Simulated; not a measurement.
# InSe: response to strain, part 2 of 2

InSe is deformed so: equal xx and yy strain of +1 %. What stress and forces result, by LAPW, PAW and all-electron datasets made for the crystal?

DFT PBEsol; a database cell (COD). «Crystal datasets» are all-electron PAW datasets made for this crystal.

## (5) All-electron PAW on datasets made for the crystal

A COD entry behind a cell of this session may itself be a prediction, so a difference from it is no test against experiment.

Contents of input.yaml:

```yaml
crystal:
  lattice:
    - [2.0199996468, 1.1662473399, 8.31667]
    - [-2.0199996468, 1.1662473399, 8.31667]
    - [0.0, -2.3324946797, 8.31667]
  atoms:
    - { symbol: In, position: [0.0, 0.0, 0.0] }
    - { symbol: In, position: [0.1122, 0.1122, 0.1122] }
    - { symbol: Se, position: [0.6155, 0.6155, 0.6155] }
    - { symbol: Se, position: [0.83, 0.83, 0.83] }
kpoints:
  mp_grid: { grid: [7, 7, 7] }
scf:
  occupations: { method: fermi_dirac, width: 0.01 }
hamiltonian:
  xc: pbesol
  pseudopotentials: { kind: all_electron, datasets: crystal }
output:
  forces: true
  stress: true
  eigenvalues: true
  efg: { contact_densities: true }
```

Run with:

```bash
$ dft run input.yaml --threads 1 --pin off --max-ram 6144MiB --backend cpu --events-out ev --progress --plain --runs-dir out
```

The program printed:

```text
basis.fft_grid_basis auto: the FFT boxes are laid along the combinations [[1, 0, -1], [0, 1, -1], [0, 0, 1]] of the cell's own vectors, 4.040, 4.040 and 8.638 Å long. The dense box has 24×24×45 points. Along the cell's own vectors, as sized, it would have 45×45×45, 3.52 times as many. Of the 6 symmetry operations that the crystal satisfies within crystal.symmetry.tolerance (time reversal apart; of a slab, those that keep its plane) the dense box along the cell's own vectors carries 6, and the one as laid loses 4 of those. basis.fft_grid_basis: typed keeps the cell's own vectors: state it where this run's energies or levels are differenced outside the engine with another run's, or held beside a run that keeps those vectors.
hamiltonian.pseudopotentials.datasets: crystal makes datasets for this crystal and solves the spheres of its atoms anew in each pass: cutoff 240.0 eV, the density's 960.0 eV; for an error of 0.50 meV an atom under PBE, 2.0 meV for the cell; an energy difference from a run of another recipe may be off by several times the error for the cell, under r2SCAN by more, where some 0.1 meV an atom stays at smaller errors; Se in spheres of 1.281 Å, 6 of its electrons in bands, 10 on its site; In in spheres of 1.376 Å, 13 of its electrons in bands, 8 on its site; only band paths and densities of states list, in semicore columns, the levels of the semicore shells that are solved separately: 3d of Se, 4s of In, 4p of In
In: output.efg is read without spin–orbit coupling, which moves field gradients at and beside such atoms by some per cent and up to a factor of two; PAW files take it under magnetization.noncollinear and magnetization.spin_orbit
Engine: dft
Pseudopotentials: kind: all_electron
Pseudopotential: In, paw, valence charge 21, recommended cutoff 240 eV (normal), Koelling and Harmon's equation, gaussian nucleus
Pseudopotential: Se, paw, valence charge 16, recommended cutoff 240 eV (normal), Koelling and Harmon's equation, gaussian nucleus
Functional definition: PBEsol
  exchange = pbesol_x
  correlation = pbesol_c
Crystal: 4 atoms, lattice volume = 117.555 Å³
Basis set: ecut = 240 eV, 987 PW (Γ), FFT grids on a1−a3, a2−a3, a3, exchange–correlation on 48×48×90 points (8 copies of the dense FFT grid, shifted against one another)
Bands: 23, of which v1, the nominal top of the filled ones, is band 19 counted from 1 (18 counted from 0)
Symmetry: 6 space group operations
Space group: R3m (ITA 160), of the structure as read, at distance tolerance 4.9e-5 Å
k-points: 44 of 343 (time reversal used)
Non-local potential: In, projectors of the file, l = 0: 1, l = 1: 1, l = 2: 2
Non-local potential: Se, projectors of the file, l = 0: 1, l = 1: 1
PAW form: soft (Blöchl's): semilocal exchange-correlation on the pseudo side does not see the compensation charge
PAW one-centre angular grid: In, 590 points (default); XC on its mesh's 1869 points in the sphere
PAW one-centre angular grid: Se, 110 points (default); XC on its mesh's 1879 points in the sphere
Initial density: superposition of atomic densities (neutral atoms: chi_scale 0, normalization atom)
Initial wavefunctions: pseudopotential atomic-orbital guess
Functional: x = pbesol(κ = 0.804, μ = 0.12345679012345678), c = pbesol(β = 0.046)
iter 1 solved again at ethr=4.74e-3 eV; its pass at ethr=1.00e-1 eV (dr2=1.80e0 eV) is discarded
SCF iter   1: F=—  HF=-452111.056247 eV  |F-HF|=—  |Δ(HF+E_count)|=         —  Δρ=2.70e-2  dr2=1.74e0  ethr=4.74e-3  ⟨swp⟩=4.0  Hψ=5099  notcnv=0
preconditioner: auto → Resta (q_TF=auto, 2.260 Å⁻¹)  ε∞=3.8  [insulator: Δε(μ)=0.724 eV  Ē_g=12.718 eV  σ=0.010 eV  W_gap=1.00  n_scr=28 (ndim 8)  ℏωp=21.1 eV  f_vac=0.004  D(μ)=0.00/eV (n_scr^D=0)  ε∞_Penn≈3.8]
SCF iter   2: F=—  HF=-452110.706587 eV  |F-HF|=—  |Δ(HF+E_count)|=   3.50e-1  Δρ=1.31e-2  dr2=2.40e-1  ethr=4.57e-3  ⟨swp⟩=3.0  Hψ=2356  notcnv=0  defer=1
SCF iter   3: F=—  HF=-452110.662441 eV  |F-HF|=—  |Δ(HF+E_count)|=   4.41e-2  Δρ=5.00e-3  dr2=3.53e-2  ethr=6.30e-4  ⟨swp⟩=2.9  Hψ=2417  notcnv=0  defer=5
iter 4 solved again at ethr=5.62e-6 eV; its pass at ethr=9.29e-5 eV (dr2=2.14e-3 eV) is discarded
SCF iter   4: F=—  HF=-452110.662587 eV  |F-HF|=—  |Δ(HF+E_count)|=   1.46e-4  Δρ=1.25e-3  dr2=2.19e-3  ethr=5.62e-6  ⟨swp⟩=2.5  Hψ=4800  notcnv=0  defer=15
SCF iter   5: F=—  HF=-452110.663044 eV  |F-HF|=—  |Δ(HF+E_count)|=   4.57e-4  Δρ=5.26e-4  dr2=4.37e-4  ethr=5.62e-6  ⟨swp⟩=3.3  Hψ=2159  notcnv=0  defer=15
SCF iter   6: F=—  HF=-452110.663415 eV  |F-HF|=—  |Δ(HF+E_count)|=   3.71e-4  Δρ=1.95e-4  dr2=6.79e-5  ethr=1.15e-6  ⟨swp⟩=3.2  Hψ=2553  notcnv=0  defer=7
SCF iter   7: F=—  HF=-452110.663414 eV  |F-HF|=—  |Δ(HF+E_count)|=   2.21e-7  Δρ=6.44e-5  dr2=5.69e-6  ethr=1.79e-7  ⟨swp⟩=3.1  Hψ=2734  notcnv=0  defer=5
SCF iter   8: F=—  HF=-452110.663414 eV  |F-HF|=—  |Δ(HF+E_count)|=   7.29e-7  Δρ=2.47e-5  dr2=1.41e-6  ethr=1.50e-8  ⟨swp⟩=3.1  Hψ=2590  notcnv=0  defer=5
SCF iter   9: F=—  HF=-452110.663416 eV  |F-HF|=—  |Δ(HF+E_count)|=   2.11e-6  Δρ=9.51e-6  dr2=1.55e-7  ethr=3.70e-9  ⟨swp⟩=3.1  Hψ=2472  notcnv=0  defer=3
SCF iter  10: F=-452110.663416 eV  HF=-452110.663416 eV  |F-HF|=6.17e-9  |Δ(HF+E_count)|=   1.31e-7  Δρ=2.07e-6  dr2=6.64e-9  ethr=4.09e-10  ⟨swp⟩=3.0  Hψ=2136  notcnv=0  defer=2
SCF 1 converged in 10 iterations: F = -452110.663414 eV  dr2 = 6.64e-9
  Residual-converged pass: ⟨swp⟩=3.3  Hψ=2439  notcnv=0  max |occ|·‖R‖ = 6.4e-6 eV (tolerance 6.7e-6 eV)  dr2=6.87e-9  dr2_onsite=2.35e-9  max |Δocc| = 8.3e-19
SCF converged after 10 iterations
Free energy (F): -452110.663414 eV
Harris-Foulkes:  -452110.663414 eV  (|F-HF|=6.17e-9)
Internal energy: -452110.663414 eV  (E = F + TS)
E sigma→0 (E₀):  -452110.663414 eV
Past the cutoff: the bands carry plane waves up to 1.75 times it, of which those up to 1.5 times it add -0.000297 eV an atom, each by itself; the spheres take 0.000471 eV an atom off the energy for waves past 1.75 times it
By the cutoff:   a pressure is off by up to 0.007 GPa (1.2 times the spheres' own share and the shells' term, over an atom's volume, and 0.004 GPa: a bound that held against runs at twice the plane waves)
Past the cutoffs: a stress includes 0.0026 GPa for waves and charges beyond them, in addition to the slope of what the spheres take
In the spheres:  the bands' charges fall short by 9.8e-7 e at most (sound up to 1e-3), those of shells solved beside the bands by 3.9e-8 e (sound up to 5e-4)
Fermi energy:    8.972522 eV
--- Per-component energies (eV) ---
  The terms above E_closure are by the made datasets' own strengths, without shells solved beside the bands.
--- Forces (eV/Å), atoms counted from 1 ---
  atom   1  In     0.00000000    -0.00000000    -0.00236159
  atom   2  In     0.00000000     0.00000000     0.00054831
  atom   3  Se     0.00000000     0.00000000     0.12786726
  atom   4  Se     0.00000000    -0.00000000    -0.12605353
  max |Σ_I F_I| component: 4.54e-7 eV/Å
--- Stress (GPa, compression-positive) ---
       -0.792542       0.000000       0.000000
        0.000000      -0.792542       0.000000
       -0.000000       0.000000      -0.677323
  P = ⅓ Tr σ = -0.7541 GPa (-7.541 kbar)
  It holds what live shells' own plane waves past their cutoff add
--- PAW observables at the nuclei: V_zz in 10²¹ V/m², potentials from the cell's mean, atoms counted from 1 ---
  atom   1  In V_zz =   -10.478546   η = 0.0000   by run symmetry: allowed
            electrostatic potential = -7933.680609 V   contact ρ = 1131296.811108 e/Å³
  atom   2  In V_zz =   -10.493448   η = 0.0000   by run symmetry: allowed
            electrostatic potential = -7933.681418 V   contact ρ = 1131296.825811 e/Å³
  atom   3  Se V_zz =    -6.539281   η = 0.0000   by run symmetry: allowed
            electrostatic potential = -4707.963095 V   contact ρ = 262472.343884 e/Å³
  atom   4  Se V_zz =    -6.972516   η = 0.0000   by run symmetry: allowed
            electrostatic potential = -4707.960781 V   contact ρ = 262472.137510 e/Å³
--- Band table (eV; the first three rows and the last of 44) ---
  k-point 0: bands = ["-5.9342", "-5.7444", "-5.7444", "-5.6588", "-5.6588", "-5.6495", "-5.6495", "-5.4786", "-5.4786", "-5.4617", "-4.7035", "-4.2446", "2.4737", "5.4071", "7.2374", "7.4575", "7.4575", "7.5913", "7.5913", "10.4533"]
  k-point 1: bands = ["-5.9365", "-5.8137", "-5.7421", "-5.7342", "-5.6549", "-5.6454", "-5.6392", "-5.5122", "-5.4801", "-5.4038", "-4.4878", "-4.0697", "2.6150", "4.9994", "6.2944", "7.1033", "7.2128", "7.3905", "7.7340", "10.7814"]
  k-point 2: bands = ["-5.9871", "-5.8744", "-5.8595", "-5.7409", "-5.6666", "-5.6155", "-5.6117", "-5.5299", "-5.4831", "-5.3523", "-4.0026", "-3.6718", "2.7862", "4.0761", "5.0995", "6.7735", "6.8279", "6.9630", "7.7446", "10.4701"]
  k-point 43: bands = ["-5.9355", "-5.8043", "-5.7462", "-5.7424", "-5.6549", "-5.6452", "-5.6392", "-5.5163", "-5.4799", "-5.4037", "-4.3676", "-4.2010", "2.8822", "4.5679", "6.3948", "6.6174", "7.1367", "7.4782", "8.6681", "10.1528"]
```

Wall time 33 s (1 thread of Arm Neoverse V1, shared host); peak memory 0.78 GiB.

Read from it: pressure -0.75 GPa; gap on the k mesh 0.60 eV (an odd mesh misses the zone boundary); largest force 0.128 eV/Å; Vzz In1 -10.48 (η = 0.00), In2 -10.49 (η = 0.00), Se3 -6.54 (η = 0.00), Se4 -6.97 (η = 0.00) (10²¹ V/m²).

## (6) Stress and forces compared

Stress (GPa, compression positive):

| method | xx | yy | zz | yz | xz | xy |
| --- | --- | --- | --- | --- | --- | --- |
| LAPW | -0.79 | -0.79 | -0.68 | 0.00 | 0.00 | 0.00 |
| PAW | -0.80 | -0.80 | -0.68 | 0.00 | 0.00 | 0.00 |
| crystal datasets | -0.79 | -0.79 | -0.68 | 0.00 | 0.00 | 0.00 |

Forces (eV/Å):

| atom | LAPW x | LAPW y | LAPW z | PAW x | PAW y | PAW z | crystal datasets x | crystal datasets y | crystal datasets z |
| --- | --- | --- | --- | --- | --- | --- | --- | --- | --- |
| In1 | 0.000 | 0.000 | -0.002 | 0.000 | 0.000 | -0.003 | 0.000 | 0.000 | -0.002 |
| In2 | 0.000 | 0.000 | 0.000 | 0.000 | 0.000 | 0.001 | 0.000 | 0.000 | 0.001 |
| Se3 | 0.000 | 0.000 | 0.128 | 0.000 | 0.000 | 0.129 | 0.000 | 0.000 | 0.128 |
| Se4 | 0.000 | 0.000 | -0.126 | 0.000 | 0.000 | -0.127 | 0.000 | 0.000 | -0.126 |

| method | pressure (GPa) | gap on the k mesh (eV) | largest force (eV/Å) | Vzz In1 (10²¹ V/m²) | Vzz In2 (10²¹ V/m²) | Vzz Se3 (10²¹ V/m²) | SCF cycles, all passes |
| --- | --- | --- | --- | --- | --- | --- | --- |
| LAPW | -0.75 | 0.60 | 0.128 | – | – | – | 10 |
| PAW | -0.76 | 0.60 | 0.129 | -10.46 | -10.48 | -6.44 | 7 |
| crystal datasets | -0.75 | 0.60 | 0.128 | -10.48 | -10.49 | -6.54 | 10 |

## (7) Results

The summary covers parts 1 to 2.

| quantity | value |
| --- | --- |
| pressure | LAPW -0.75, PAW -0.76, crystal datasets -0.75 GPa |
| largest shear or deviatoric stress (LAPW) | 0.08 GPa |

The largest part of the stress beyond the pressure is 0.08 GPa in size, in the zz component; the atoms are carried along and not relaxed. No run of the undeformed cell stands beside it, so the pressure holds what the given cell had before the change. PAW: stress within 0.01 GPa of LAPW, forces within 1 meV/Å. Crystal datasets: stress within 0.01 GPa of LAPW, forces within 1 meV/Å.
